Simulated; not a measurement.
# BaTiO3: a test of stability by relaxation

Aim: for BaTiO3, disturb the structure and relax it again.

Computed with an electronic-structure code (DFT r2SCAN, scalar-relativistic, plane waves, PAW, unless a step's input says otherwise).

1 further run of the same task is left out (set aside as unsound or not needed).

## Step 1: Starting point

Symmetry: P4mm, No. 99, tetragonal system. Conventional cell: a = 3.972 Å, b = 3.972 Å, c = 4.112 Å, α = 90.00°, β = 90.00°, γ = 90.00°. Ba (site symmetry 4mm) is surrounded by 12 O at 2.79 to 2.92 Å. Ti (site symmetry 4mm) has 5 O at 1.82 to 1.99 Å in its first shell of neighbours. O (site symmetry 4mm) has 1 Ti at 1.82 Å in its first shell of neighbours. O (site symmetry 2mm) is surrounded by 2 Ti at 1.99 Å and 4 Ba at 2.79 to 2.92 Å.

Coordinates:

```
CELL_PARAMETERS angstrom
3.97232 0.00000 0.00000
0.00000 3.97232 0.00000
0.00000 0.00000 4.11238
ATOMIC_POSITIONS crystal
Ba 0.00000 0.00000 0.99261
Ti 0.50000 0.50000 0.47453
O 0.50000 0.50000 0.03157
O 0.50000 0.00000 0.51464
O 0.00000 0.50000 0.51464
```

It is the result of an earlier relaxation at this level (volume 12.98 Å³/atom; gap on the mesh: 2.23 eV).

## Step 2: The reference cell

The reference gives a free energy of -10183.8274 eV, pressure 0.00 GPa, largest force 0.002 eV/Å and gap on the mesh 2.23 eV. It was computed beforehand with the settings of the runs below.

## Step 3: The disturbance

All atoms moved at random, sigma 0.1 Å a component. Displacements in the unstrained cell, with the mean shift removed:

| atom | ux (Å) | uy (Å) | uz (Å) |
| --- | --- | --- | --- |
| Ba1 | -0.008 | 0.096 | -0.017 |
| Ti2 | 0.061 | -0.172 | -0.071 |
| O3 | -0.023 | 0.077 | 0.027 |
| O4 | -0.003 | -0.022 | 0.125 |
| O5 | -0.028 | 0.020 | -0.063 |

## Step 4: Single point of the disturbed structure

input.yaml reads:

```yaml
crystal:
  lattice:
    - [3.9723167976, 0.0, 0.0]
    - [0.0, 3.9723167976, 0.0]
    - [0.0, 0.0, 4.112382557]
  atoms:
    - { symbol: Ba, position: [-0.0019080816, 0.0240811489, 0.9885164671] }
    - { symbol: Ti, position: [0.5153100298, 0.4568138804, 0.4571555604] }
    - { symbol: O, position: [0.4943213167, 0.519493951, 0.0380489534] }
    - { symbol: O, position: [0.4992173776, -0.0055147228, 0.5449962453] }
    - { symbol: O, position: [-0.0069406425, 0.5051257425, 0.4992827738] }
basis:
  ecutwfc: 500
kpoints:
  mp_grid: { grid: [6, 6, 6] }
hamiltonian:
  xc: r2scan
scf:
  occupations: { method: gaussian, width: 0.05 }
output:
  forces: true
  stress: true
  eigenvalues: true
```

The run is started by

```
$ dft run input.yaml --threads 2 --pin off --max-ram 5120MiB --backend cpu --events-out ev --progress --plain --runs-dir out
```

Output, shortened:

```text
Warning: RAYON_NUM_THREADS=2 ignored (pool sized by the plan → 2); use --threads N
[...]
Pseudopotentials: kind: paw
Pseudopotential: Ba, paw, valence charge 10, recommended cutoff 500 eV (meta_gga), Ba.paw
Pseudopotential: Ti, paw, valence charge 12, recommended cutoff 500 eV (meta_gga), Ti.paw
Pseudopotential: O, paw, valence charge 6, recommended cutoff 500 eV (meta_gga), O.paw
Functional definition: r2SCAN
[...]
Crystal: 5 atoms, lattice volume = 64.891 Å³
Basis set: ecut = 500 eV, 1655 PW (Γ), exchange–correlation on 120×120×120 points (64 copies of the dense FFT grid, shifted against one another)
Bands: 25, of which v1, the nominal top of the filled ones, is band 20 counted from 1 (19 counted from 0)
[...]
SCF converged after 9 iterations
Free energy (F): -10183.488417 eV
[...]
E sigma→0 (E₀):  -10183.488417 eV
Fermi energy:    11.426019 eV
[...]
--- Forces (eV/Å), atoms counted from 1 ---
  atom   1  Ba     0.20516797    -1.12302549    -0.16645360
  atom   2  Ti    -0.23505257     1.51308432     1.98238363
  atom   3  O      0.05028833    -0.65367375    -1.15217387
  atom   4  O     -0.03640838     0.65676107    -0.85757206
  atom   5  O      0.01600007    -0.39308516     0.19385465
[...]
--- Stress (GPa, compression-positive) ---
        3.628853      -0.530016      -0.279818
       -0.530016       1.346216       1.888876
       -0.279819       1.888877       8.472613
  P = ⅓ Tr σ = 4.4826 GPa (44.826 kbar)
--- Band table (eV; the first three rows and the last of 112) ---
[... band rows left out ...]
[...]
```

It took 18 s on 2 threads of Arm Neoverse V2, shared host; peak memory 0.53 GiB.

## Step 5: Relaxation of the disturbed structure

input.yaml: that of step 4 with these lines changed.

```diff
@@ -23 +23,6 @@
   eigenvalues: true
+relax:
+  adjacent_minimum: "off"
+  f_tol: 0.01
+  max_steps: 80
+  cell: { stress_tol: 0.1 }
```

The run is started by

```
$ dft run input.yaml --threads 2 --pin off --max-ram 5120MiB --backend cpu --events-out ev --progress --plain --runs-dir out
```

Output:

```text
Warning: RAYON_NUM_THREADS=2 ignored (pool sized by the plan → 2); use --threads N
Engine: dft, aarch64-unknown-linux-gnu
[... 5 set-up lines as earlier in the session ...]
  parameter k0 = 0.174
  parameter k1 = 0.065
  parameter a1 = 4.9479
  exchange = r2scan_x(k0 = k0, k1 = k1, a1 = a1)
  correlation = r2scan_c
Crystal: 5 atoms, lattice volume = 64.891 Å³
Basis set: ecut = 500 eV, 1655 PW (Γ), exchange–correlation on 120×120×120 points (64 copies of the dense FFT grid, shifted against one another)
Bands: 25, of which v1, the nominal top of the filled ones, is band 20 counted from 1 (19 counted from 0)
Symmetry: 1 space group operations
Space group: P1 (ITA 1), of the structure as read, at distance tolerance 4.0e-5 Å
k-points: 112 of 216 (time reversal used)
Non-local potential: Ba, projectors of the file, l = 0: 3, l = 1: 2, l = 2: 2, l = 3: 2
Non-local potential: Ti, projectors of the file, l = 0: 3, l = 1: 2, l = 2: 3, l = 3: 1
Non-local potential: O, projectors of the file, l = 0: 2, l = 1: 2, l = 2: 1
PAW form: soft (Blöchl's): semilocal exchange-correlation on the pseudo side does not see the compensation charge
PAW frozen core: Ba, regenerated for the run's functional (the file was generated under x = pbe(κ = 0.804, μ = 0.2195149727645171), c = pbe(β = 0.06672455060314922))
PAW frozen core: Ti, regenerated for the run's functional (the file was generated under x = pbe(κ = 0.804, μ = 0.2195149727645171), c = pbe(β = 0.06672455060314922))
PAW frozen core: O, regenerated for the run's functional (the file was generated under x = pbe(κ = 0.804, μ = 0.2195149727645171), c = pbe(β = 0.06672455060314922))
PAW one-centre angular grid: Ba, 302 points (default); XC on 160 Gauss nodes
PAW one-centre angular grid: Ti, 590 points (default); XC on 160 Gauss nodes
PAW one-centre angular grid: O, 302 points (default); XC on 160 Gauss nodes
Initial density: superposition of atomic densities (neutral atoms: chi_scale 0, normalization atom), corrected by the library's trained network
Initial wavefunctions: pseudopotential atomic-orbital guess
Functional: x = r2scan, c = r2scan; τ floored in thin density (d = 2e-4 eV/Å³)
SCF iter   1: F=—  HF=-10183.385596 eV  |F-HF|=—  |Δ(HF+E_count)|=         —  Δρ=2.07e-2  dr2=3.49e-1  dr2_τ=2.63e-1  ethr=1.77e-3  ⟨swp⟩=6.1  Hψ=14054  notcnv=0
preconditioner: auto → Resta (q_TF=auto, 2.517 Å⁻¹)  ε∞=4.8  [insulator: Δε(μ)=3.421 eV  Ē_g=13.399 eV  σ=0.050 eV  W_gap=1.00  n_scr=18 (ndim 8)  ℏωp=26.1 eV  f_vac=0.000  D(μ)=0.00/eV (n_scr^D=0)  ε∞_Penn≈4.8]
SCF iter   2: F=—  HF=-10183.495794 eV  |F-HF|=—  |Δ(HF+E_count)|=   1.10e-1  Δρ=1.09e-2  dr2=4.78e-2  dr2_τ=1.94e-2  ethr=8.72e-4  ⟨swp⟩=3.6  Hψ=6451  notcnv=0  defer=112
SCF iter   3: F=—  HF=-10183.489238 eV  |F-HF|=—  |Δ(HF+E_count)|=   6.56e-3  Δρ=3.54e-3  dr2=5.47e-3  dr2_τ=4.26e-4  ethr=1.20e-4  ⟨swp⟩=2.0  Hψ=4144  notcnv=0  defer=112
SCF iter   4: F=—  HF=-10183.488548 eV  |F-HF|=—  |Δ(HF+E_count)|=   6.90e-4  Δρ=1.45e-3  dr2=9.68e-4  dr2_τ=1.51e-4  ethr=1.37e-5  ⟨swp⟩=2.0  Hψ=4929  notcnv=0  defer=112
SCF iter   5: F=—  HF=-10183.488416 eV  |F-HF|=—  |Δ(HF+E_count)|=   1.32e-4  Δρ=3.54e-4  dr2=6.04e-5  dr2_τ=6.14e-6  ethr=2.42e-6  ⟨swp⟩=2.1  Hψ=3600  notcnv=0  defer=112
SCF iter   6: F=—  HF=-10183.488419 eV  |F-HF|=—  |Δ(HF+E_count)|=   2.85e-6  Δρ=1.59e-4  dr2=1.43e-5  dr2_τ=2.21e-6  ethr=1.51e-7  ⟨swp⟩=2.0  Hψ=4353  notcnv=0  defer=112
SCF iter   7: F=—  HF=-10183.488417 eV  |F-HF|=—  |Δ(HF+E_count)|=   1.38e-6  Δρ=5.45e-5  dr2=2.11e-6  dr2_τ=1.08e-7  ethr=3.58e-8  ⟨swp⟩=2.0  Hψ=4041  notcnv=0  defer=112
SCF iter   8: F=—  HF=-10183.488417 eV  |F-HF|=—  |Δ(HF+E_count)|=   7.64e-8  Δρ=1.46e-5  dr2=1.54e-7  dr2_τ=1.12e-8  ethr=5.27e-9  ⟨swp⟩=2.0  Hψ=3841  notcnv=0  defer=112
SCF iter   9: F=-10183.488417 eV  HF=-10183.488417 eV  |F-HF|=1.62e-8  |Δ(HF+E_count)|=   1.54e-8  Δρ=5.49e-6  dr2=1.92e-8  dr2_τ=1.21e-9  ethr=2.50e-10  ⟨swp⟩=9.5  Hψ=12890  notcnv=0
SCF 1 converged in 9 iterations: F = -10183.488417 eV  dr2 = 1.92e-8
relax step   1: F+E_penalty+E_count = -10183.48841716 eV  Δ(F+E_penalty+E_count) = +0.000e0 eV  max|allowed force component| = 1.982e0 eV/Å  Δτ_max = 0.0000 Å  P = +4.483 GPa  Ω = 64.891 Å³  (9 SCF iters, dr2 threshold 1.00e-7 eV, accepted)
Crystal: 5 atoms, lattice volume = 66.912 Å³
Basis set: ecut = 500 eV, 1711 PW (Γ), exchange–correlation on 120×120×120 points (64 copies of the dense FFT grid, shifted against one another)
Initial density: handed on by an earlier stage of this run
Initial wavefunctions: those handed on with the density
iter 1 solved again at ethr=5.80e-4 eV; its pass at ethr=3.10e-3 eV (dr2=2.32e-1 eV) is discarded
SCF iter   1: F=—  HF=-10183.282420 eV  |F-HF|=—  |Δ(HF+E_count)|=         —  Δρ=1.91e-2  dr2=2.34e-1  dr2_τ=2.21e0  ethr=5.80e-4  ⟨swp⟩=1.0  Hψ=15985  notcnv=0
preconditioner: auto → Resta (q_TF=auto, 2.504 Å⁻¹)  ε∞=5.5  [insulator: Δε(μ)=2.641 eV  Ē_g=11.685 eV  σ=0.050 eV  W_gap=1.00  n_scr=18 (ndim 8)  ℏωp=24.9 eV  f_vac=0.000  D(μ)=0.00/eV (n_scr^D=0)  ε∞_Penn≈5.5]
SCF iter   2: F=—  HF=-10183.757309 eV  |F-HF|=—  |Δ(HF+E_count)|=   4.75e-1  Δρ=9.94e-3  dr2=6.45e-2  dr2_τ=3.27e-3  ethr=5.80e-4  ⟨swp⟩=2.4  Hψ=5417  notcnv=0
SCF iter   3: F=—  HF=-10183.749579 eV  |F-HF|=—  |Δ(HF+E_count)|=   7.73e-3  Δρ=4.87e-3  dr2=1.50e-2  dr2_τ=1.60e-3  ethr=1.61e-4  ⟨swp⟩=2.1  Hψ=4726  notcnv=0  defer=2
SCF iter   4: F=—  HF=-10183.747624 eV  |F-HF|=—  |Δ(HF+E_count)|=   1.96e-3  Δρ=1.39e-3  dr2=1.61e-3  dr2_τ=1.22e-4  ethr=3.75e-5  ⟨swp⟩=2.0  Hψ=4365  notcnv=0  defer=3
SCF iter   5: F=—  HF=-10183.747927 eV  |F-HF|=—  |Δ(HF+E_count)|=   3.02e-4  Δρ=5.33e-4  dr2=1.46e-4  dr2_τ=2.41e-5  ethr=4.02e-6  ⟨swp⟩=2.0  Hψ=4709  notcnv=0  defer=3
SCF iter   6: F=—  HF=-10183.747966 eV  |F-HF|=—  |Δ(HF+E_count)|=   3.92e-5  Δρ=2.66e-4  dr2=3.25e-5  dr2_τ=5.52e-6  ethr=3.66e-7  ⟨swp⟩=2.0  Hψ=4310  notcnv=0  defer=3
SCF iter   7: F=—  HF=-10183.747972 eV  |F-HF|=—  |Δ(HF+E_count)|=   5.67e-6  Δρ=1.25e-4  dr2=7.59e-6  dr2_τ=1.35e-6  ethr=8.13e-8  ⟨swp⟩=2.0  Hψ=4366  notcnv=0  defer=3
SCF iter   8: F=-10183.747971 eV  HF=-10183.747971 eV  |F-HF|=1.36e-7  |Δ(HF+E_count)|=   4.67e-7  Δρ=2.44e-5  dr2=2.07e-7  dr2_τ=2.43e-8  ethr=1.25e-9  ⟨swp⟩=4.4  Hψ=12846  notcnv=0
SCF 2 converged in 8 iterations: F = -10183.747971 eV  dr2 = 2.07e-7
relax step   2: F+E_penalty+E_count = -10183.74797137 eV  Δ(F+E_penalty+E_count) = -2.596e-1 eV  max|allowed force component| = 5.865e-1 eV/Å  Δτ_max = 0.1988 Å  P = -0.621 GPa  Ω = 66.912 Å³  energy of the carried Pulay correction = -9.291e-4 eV  (8 SCF iters, dr2 threshold 5.00e-7 eV, accepted)
Crystal: 5 atoms, lattice volume = 63.527 Å³
Basis set: ecut = 500 eV, 1599 PW (Γ), exchange–correlation on 120×120×120 points (64 copies of the dense FFT grid, shifted against one another)
iter 1 solved again at ethr=4.68e-4 eV; its pass at ethr=3.10e-3 eV (dr2=1.87e-1 eV) is discarded
SCF iter   1: F=—  HF=-10183.762412 eV  |F-HF|=—  |Δ(HF+E_count)|=         —  Δρ=1.74e-2  dr2=1.88e-1  dr2_τ=1.27e0  ethr=4.68e-4  ⟨swp⟩=1.0  Hψ=15520  notcnv=0
preconditioner: auto → Resta (q_TF=auto, 2.526 Å⁻¹)  ε∞=5.1  [insulator: Δε(μ)=2.641 eV  Ē_g=13.019 eV  σ=0.050 eV  W_gap=1.00  n_scr=18 (ndim 8)  ℏωp=26.4 eV  f_vac=0.000  D(μ)=0.00/eV (n_scr^D=0)  ε∞_Penn≈5.1]
SCF iter   2: F=—  HF=-10183.818125 eV  |F-HF|=—  |Δ(HF+E_count)|=   5.57e-2  Δρ=8.99e-3  dr2=3.62e-2  dr2_τ=8.36e-3  ethr=4.68e-4  ⟨swp⟩=3.1  Hψ=6243  notcnv=0  defer=5
SCF iter   3: F=—  HF=-10183.814640 eV  |F-HF|=—  |Δ(HF+E_count)|=   3.48e-3  Δρ=4.42e-3  dr2=1.02e-2  dr2_τ=1.02e-3  ethr=9.05e-5  ⟨swp⟩=2.0  Hψ=4406  notcnv=0  defer=7
SCF iter   4: F=—  HF=-10183.814515 eV  |F-HF|=—  |Δ(HF+E_count)|=   1.25e-4  Δρ=2.24e-3  dr2=2.46e-3  dr2_τ=1.71e-4  ethr=2.56e-5  ⟨swp⟩=2.0  Hψ=3257  notcnv=0  defer=8
SCF iter   5: F=—  HF=-10183.814554 eV  |F-HF|=—  |Δ(HF+E_count)|=   3.90e-5  Δρ=6.99e-4  dr2=2.23e-4  dr2_τ=1.91e-5  ethr=6.14e-6  ⟨swp⟩=2.9  Hψ=4591  notcnv=0  defer=8
SCF iter   6: F=—  HF=-10183.814606 eV  |F-HF|=—  |Δ(HF+E_count)|=   5.15e-5  Δρ=2.30e-4  dr2=2.25e-5  dr2_τ=3.00e-6  ethr=5.57e-7  ⟨swp⟩=2.5  Hψ=4715  notcnv=0  defer=8
SCF iter   7: F=—  HF=-10183.814620 eV  |F-HF|=—  |Δ(HF+E_count)|=   1.39e-5  Δρ=5.62e-5  dr2=1.49e-6  dr2_τ=2.28e-7  ethr=5.61e-8  ⟨swp⟩=2.0  Hψ=4423  notcnv=0  defer=8
SCF iter   8: F=-10183.814620 eV  HF=-10183.814620 eV  |F-HF|=2.53e-8  |Δ(HF+E_count)|=   1.62e-7  Δρ=1.29e-5  dr2=6.17e-8  dr2_τ=1.15e-8  ethr=1.25e-9  ⟨swp⟩=5.6  Hψ=12971  notcnv=0
SCF 3 converged in 8 iterations: F = -10183.814620 eV  dr2 = 6.17e-8
relax step   3: F+E_penalty+E_count = -10183.81461974 eV  Δ(F+E_penalty+E_count) = -6.665e-2 eV  max|allowed force component| = 2.014e-1 eV/Å  Δτ_max = 0.1038 Å  P = +2.447 GPa  Ω = 63.527 Å³  energy of the carried Pulay correction = +6.433e-4 eV  (8 SCF iters, dr2 threshold 5.00e-7 eV, accepted)
[... 12 lines left out ...]
relax step   4: F+E_penalty+E_count = -10183.82433547 eV  Δ(F+E_penalty+E_count) = -9.716e-3 eV  max|allowed force component| = 2.707e-1 eV/Å  Δτ_max = 0.0309 Å  P = -2.027 GPa  Ω = 65.439 Å³  energy of the carried Pulay correction = -2.550e-4 eV  (7 SCF iters, dr2 threshold 5.00e-7 eV, accepted)
[... 12 lines left out ...]
relax step   5: F+E_penalty+E_count = -10183.83705864 eV  Δ(F+E_penalty+E_count) = -1.272e-2 eV  max|allowed force component| = 4.559e-2 eV/Å  Δτ_max = 0.0570 Å  P = +0.225 GPa  Ω = 65.159 Å³  energy of the carried Pulay correction = -1.251e-4 eV  (7 SCF iters, dr2 threshold 5.00e-7 eV, accepted)
[... 9 lines left out ...]
relax step   6: F+E_penalty+E_count = -10183.83742462 eV  Δ(F+E_penalty+E_count) = -3.660e-4 eV  max|allowed force component| = 2.508e-3 eV/Å  Δτ_max = 0.0062 Å  P = -0.016 GPa  Ω = 65.160 Å³  energy of the carried Pulay correction = -1.254e-4 eV  (5 SCF iters, dr2 threshold 5.00e-7 eV, accepted)
Initial wavefunctions: pseudopotential atomic-orbital guess (no wavefunctions were taken with the density)
iter 1 solved again at ethr=3.19e-8 eV; its pass at ethr=3.10e-3 eV (dr2=1.27e-5 eV) is discarded
SCF iter   1: F=—  HF=-10183.837466 eV  |F-HF|=—  |Δ(HF+E_count)|=         —  Δρ=1.38e-4  dr2=7.30e-7  dr2_τ=1.70e-6  ethr=3.19e-8  ⟨swp⟩=3.0  Hψ=21919  notcnv=0
preconditioner: auto → Resta (q_TF=auto, 2.515 Å⁻¹)  ε∞=5.1  [insulator: Δε(μ)=2.866 eV  Ē_g=12.787 eV  σ=0.050 eV  W_gap=1.00  n_scr=18 (ndim 8)  ℏωp=26.0 eV  f_vac=0.000  D(μ)=0.00/eV (n_scr^D=0)  ε∞_Penn≈5.1]
SCF iter   2: F=—  HF=-10183.837507 eV  |F-HF|=—  |Δ(HF+E_count)|=   4.14e-5  Δρ=7.05e-5  dr2=1.97e-7  dr2_τ=1.48e-6  ethr=1.82e-9  ⟨swp⟩=2.0  Hψ=4483  notcnv=0
SCF iter   3: F=—  HF=-10183.837519 eV  |F-HF|=—  |Δ(HF+E_count)|=   1.18e-5  Δρ=1.30e-5  dr2=5.83e-8  dr2_τ=2.90e-8  ethr=4.92e-10  ⟨swp⟩=2.0  Hψ=4480  notcnv=0
SCF iter   4: F=—  HF=-10183.837519 eV  |F-HF|=—  |Δ(HF+E_count)|=   1.26e-7  Δρ=3.52e-6  dr2=2.91e-9  dr2_τ=2.91e-9  ethr=1.46e-10  ⟨swp⟩=2.0  Hψ=4370  notcnv=0
SCF iter   5: F=—  HF=-10183.837519 eV  |F-HF|=—  |Δ(HF+E_count)|=   2.20e-8  Δρ=2.18e-6  dr2=2.92e-9  dr2_τ=4.19e-10  ethr=7.27e-12  ⟨swp⟩=2.0  Hψ=4470  notcnv=0
SCF iter   6: F=-10183.837519 eV  HF=-10183.837519 eV  |F-HF|=2.00e-11  |Δ(HF+E_count)|=  5.53e-10  Δρ=2.79e-7  dr2=3.47e-11  dr2_τ=1.01e-11  ethr=1.00e-12  ⟨swp⟩=3.2  Hψ=11741  notcnv=0
SCF 7 converged in 6 iterations: F = -10183.837519 eV  dr2 = 3.47e-11
relax step   7: F+E_penalty+E_count = -10183.83751895 eV  Δ(F+E_penalty+E_count) = -9.433e-5 eV  max|allowed force component| = 2.132e-3 eV/Å  Δτ_max = 0.0000 Å  P = -0.023 GPa  Ω = 65.160 Å³  stress off target by 4.54e-2 GPa  SCF on the basis re-selected at this cell (its energy is not comparable with the rows above)  (6 SCF iters)
basis re-selected at this cell: Δ(F+E_penalty+E_count) = -9.433e-5 eV, ΔP = -0.007 GPa vs the last step (what re-selecting the basis moved, of the pressure what is left beyond the Pulay correction that the steps carried, after the strain that the cell walked since its last selection, with what the two solves' SCF thresholds leave and, on support functions, any second-order correction that the steps lacked; it is no measure of the basis error at this ecutwfc). This SCF's stress stands 4.54e-2 GPa from its target on what of the cell is left free (relax.cell.stress_tol is 1.00e-1 GPa) and its largest allowed force component is 2.13e-3 eV/Å (relax.f_tol is 1.00e-2 eV/Å): within both
SCF converged after 6 iterations
Free energy (F): -10183.837519 eV
Harris-Foulkes:  -10183.837519 eV  (|F-HF|=2.00e-11)
Internal energy: -10183.837519 eV  (E = F + TS)
E sigma→0 (E₀):  -10183.837519 eV
Fermi energy:    11.134044 eV
--- Per-component energies (eV) ---
  E_band       = -181.963438
  E_kinetic    = 974.137263
  E_local      = -2140.152447  (includes V_loc(G=0)·N_el)
  E_nonlocal   = 199.854465
  E_hartree    = 836.508898
  E_xc         = -475.238819
  E_vxc        = -604.262187  (∫ρ·V_xc dr)
  E_paw        = -6785.310201  (= ΣΔE_a)
  E_vpaw       = -321.427449  (= ΣTr[D̂ρ^β])
  E_aug_tail   = 0.003176  (compensation charges beyond the density's cutoff)
  E_vtau       = 36.865995  (kinetic-family band-sum trace: ∫τ·v_τ [+ j·A + Jᵃ·Aᵃ] dr)
  E_ewald      = -2793.360990
  E_core_change = -0.278864  (= ΣΔE_core)
  E_smearing   = -0.000000  (= −TS)
  E_closure    = 0.000000  (closes the sum)
  Σ components = -10183.837519   (vs F -10183.837519, Δ=0.00e0)
--- Forces (eV/Å), atoms counted from 1 ---
  atom   1  Ba    -0.00053839     0.00057454     0.00127847
  atom   2  Ti    -0.00175951     0.00212435     0.00199490
  atom   3  O      0.00086934    -0.00098793    -0.00063887
  atom   4  O      0.00134032    -0.00032100    -0.00126301
  atom   5  O      0.00013170    -0.00142975    -0.00129410
  max |Σ_I F_I| component: 7.74e-5 eV/Å
--- Stress (GPa, compression-positive) ---
       -0.014161      -0.028442      -0.009831
       -0.028442      -0.017455       0.005837
       -0.009831       0.005837      -0.037664
  P = ⅓ Tr σ = -0.0231 GPa (-0.231 kbar)
--- Band table (eV; the first three rows and the last of 112) ---
  k-point 0: bands = ["-48.7892", "-23.9841", "-23.9817", "-23.9791", "-15.6244", "-8.0124", "-7.3894", "-7.3871", "-0.3955", "-0.3939", "-0.3928", "7.4691", "7.4705", "7.4768", "8.3394", "8.3420", "8.6156", "9.1523", "9.2740", "9.2742", "12.5671", "12.5770", "12.7275", "14.5753", "14.5772"]
  k-point 1: bands = ["-48.7890", "-23.9970", "-23.9813", "-23.9790", "-15.5949", "-8.0293", "-7.3799", "-7.3619", "-0.3553", "-0.3547", "-0.3038", "7.0209", "7.4013", "7.4181", "8.1004", "8.1234", "8.4607", "8.7629", "9.1635", "9.2075", "12.6049", "12.9070", "12.9394", "14.5718", "15.1927"]
  k-point 2: bands = ["-48.7886", "-24.0233", "-23.9803", "-23.9781", "-15.5345", "-8.1396", "-7.3653", "-7.2160", "-0.2773", "-0.2729", "-0.1229", "6.1918", "7.1888", "7.2072", "7.7941", "7.8079", "8.1659", "8.2935", "8.8864", "8.9557", "12.6769", "13.5082", "13.6266", "14.5572", "15.9755"]
  k-point 111: bands = ["-48.7866", "-24.0315", "-24.0297", "-24.0266", "-15.3623", "-7.1912", "-7.1760", "-7.1733", "-1.0734", "-1.0711", "-1.0611", "5.3857", "6.0321", "6.0339", "7.3500", "7.3522", "7.4032", "9.6745", "9.6794", "9.7010", "14.3736", "14.5507", "14.5542", "16.9521", "16.9604"]
--- Relaxed structure (6 steps of the walk, 6 accepted, 1 SCFs on fresh bases) ---
  F+E_penalty+E_count = -10183.83751895 eV   max|allowed force component| = 2.132e-3 eV/Å   (the final SCF, on the basis selected at the relaxed cell)
  cell:  # Å, volume = 65.1599 Å³
    - [4.022212993195254, -0.006665243188125391, -0.00705775080170045]
    - [-0.006665243188125391, 4.023196642089709, 0.007188675933445945]
    - [-0.007306610415891693, 0.007442152029387476, 4.026686596451872]
  atoms:
    - { symbol: Ba, position: [0.006978100009522591, -0.007045577001929312, 0.9983132058948175] }
    - { symbol: Ti, position: [0.5203211298920322, 0.479529302599562, 0.48464963959389806] }
    - { symbol: O, position: [0.49412089624612665, 0.5059087814834378, 0.02155834824954972] }
    - { symbol: O, position: [0.4939877569208575, 0.015533942823009596, 0.5117221070564979] }
    - { symbol: O, position: [-0.015407883068539189, 0.50607355009592, 0.5117566992052369] }
```

Run time: 2.3 min. Hardware: 2 threads of Arm Neoverse V2, shared host; peak memory 0.56 GiB.

Relaxation path:

| step | energy from step 1 (eV/cell) | largest force component (eV/Å) | pressure (GPa) | volume (Å³) |
| --- | --- | --- | --- | --- |
| 1 | 0.0000 | 1.9824 | 4.48 | 64.89 |
| 2 | -0.2596 | 0.5865 | -0.62 | 66.91 |
| 3 | -0.3262 | 0.2014 | 2.45 | 63.53 |
| 4 | -0.3359 | 0.2707 | -2.03 | 65.44 |
| 5 | -0.3486 | 0.0456 | 0.22 | 65.16 |
| 6 | -0.3490 | 0.0025 | -0.02 | 65.16 |
| 7 | -0.3491 | 0.0021 | -0.02 | 65.16 |

Step 1 is the start. Step 7 repeats the geometry before it on a plane-wave basis chosen anew for that cell, so its energy need not be comparable with the rows above.

|  | before | after | change |
| --- | --- | --- | --- |
| a (Å) | 3.972 | 4.022 | +1.3 % |
| b (Å) | 3.972 | 4.023 | +1.3 % |
| c (Å) | 4.112 | 4.027 | -2.1 % |
| α (°) | 90.00 | 89.79 | -0.2 % |
| β (°) | 90.00 | 90.20 | +0.2 % |
| γ (°) | 90.00 | 90.19 | +0.2 % |
| volume (Å³/atom) | 12.98 | 13.03 | +0.4 % |
| shortest distance (Å) | 1.743 | 1.870 | +7.3 % |
| space group (0.01 Å) | P1 | R3m | changed |

## Step 6: Breaking the symmetry

All atoms moved at random, sigma 0.15 Å a component, cell strained at random, sigma 0.03. Displacements in the unstrained cell, with the mean shift removed:

| atom | ux (Å) | uy (Å) | uz (Å) |
| --- | --- | --- | --- |
| Ba1 | -0.093 | -0.094 | -0.132 |
| Ti2 | 0.109 | -0.162 | -0.120 |
| O3 | 0.148 | 0.089 | 0.073 |
| O4 | 0.071 | 0.137 | 0.195 |
| O5 | -0.235 | 0.030 | -0.016 |

Strain (xx, yy, zz, yz, xz, xy; engineering shear): (-0.0473, 0.0275, 0.0307, 0.0552, 0.0341, -0.0201).

[end of part 1 of 2]
